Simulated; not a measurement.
**The first electron to leave Np⁹⁺**

Np⁹⁺ stands in [Hg] 6p(1/2: 2, 3/2: 2). From which sub-shell is an electron easiest to take? Each removal is a run of its own. The parent's configuration is the lowest that an earlier search found at this level.

Program: a radial shooting solver on a logarithmic mesh, Libxc functionals. Level of theory: Dirac Kohn-Sham, relativistic LDA (MacDonald-Vosko exchange, VWN5 correlation), spin-unpolarised, spherical densities, finite nucleus. These are calculated values, not measurements, unless marked.

7 further runs of the same task are left out: 1 that didn't finish, 6 set aside as unsound or not needed.

### Step 1. The atom as given

```
element            : neptunium (Z = 93)
charge             : +9
electrons          : 84
configuration      : [Hg] 6p(1/2: 2, 3/2: 2)
nuclear rms radius : 5.7436 fm
```

A shell typed twice in an input gives the lower j, then the higher j.

### Step 2. The parent, Np⁹⁺

From an earlier run at this level the parent has E = -28757.157377 hartree and these outer levels (eV):

| level | occupation | energy (eV) |
| --- | --- | --- |
| 5s1/2 | 2 | -452.95 |
| 5p1/2 | 2 | -390.15 |
| 5p3/2 | 4 | -330.64 |
| 5d3/2 | 4 | -237.00 |
| 5d5/2 | 6 | -227.76 |
| 6s1/2 | 2 | -163.96 |
| 6p1/2 | 2 | -142.33 |
| 6p3/2 | 2 | -127.88 |

### Step 3. Remove 6p3/2: [Hg] 6p(1/2: 2, 3/2: 1)

Settings of this run:

```text
Z 93
configuration [Hg] 6p2 6p1
relativity Dirac
functional lda_x_rel,vwn5
spin unpolarised
j_filling energy
nucleus finite rms 5.7436 fm
c 137.035999084
```

### Step 4. Remove 6p1/2: [Hg] 6p(1/2: 1, 3/2: 2)

Input: that of step 3 with these lines changed.

```diff
@@ -1,3 +1,3 @@
 Z 93
-configuration [Hg] 6p2 6p1
+configuration [Hg] 6p1 6p2
 relativity Dirac
```

### Step 5. Remove 6s1/2: [Xe] 4f14 5d10 6s1 6p(1/2: 2, 3/2: 2)

Input: that of step 4 with these lines changed.

```diff
@@ -1,3 +1,3 @@
 Z 93
-configuration [Hg] 6p1 6p2
+configuration [Xe] 4f14 5d10 6s1 6p2 6p2
 relativity Dirac
```

### Step 6. Remove 5d5/2: [Xe] 4f14 5d(3/2: 4, 5/2: 5) 6s2 6p(1/2: 2, 3/2: 2)

Input: that of step 5 with these lines changed.

```diff
@@ -1,3 +1,3 @@
 Z 93
-configuration [Xe] 4f14 5d10 6s1 6p2 6p2
+configuration [Xe] 4f14 5d4 5d5 6s2 6p2 6p2
 relativity Dirac
```

Before running it: what results should come out? Wanted: for each run, case; final configuration; Δ-SCF; −ε of the level emptied.

As calculated:

| case | final configuration | Δ-SCF (eV) | −ε of the level emptied (eV) |
| --- | --- | --- | --- |
| remove 6p3/2 | [Hg] 6p(1/2: 2, 3/2: 1) | 135.12 | 127.88 |
| remove 6p1/2 | [Hg] 6p(1/2: 1, 3/2: 2) | 150.24 | 142.33 |
| remove 6s1/2 | [Xe] 4f14 5d10 6s1 6p(1/2: 2, 3/2: 2) | 172.36 | 163.96 |
| remove 5d5/2 | [Xe] 4f14 5d(3/2: 4, 5/2: 5) 6s2 6p(1/2: 2, 3/2: 2) | 239.70 | 227.76 |

What this shows: Removal from 6p3/2 costs least (135.12 eV), ahead of 6p1/2 (150.24 eV). 6p3/2 is also the highest occupied level of the parent. NIST lists 136 eV (theoretical); its ground configuration differs from the one found lowest here for the parent and the ion. Spin polarisation and multiplet splitting are left out, so open shells lie too high by an amount that depends on their filling.

Cost: 5 timed runs behind this needed 0.38 to 0.44 s of wall time each (median 0.4 s), on one thread (processor not recorded).
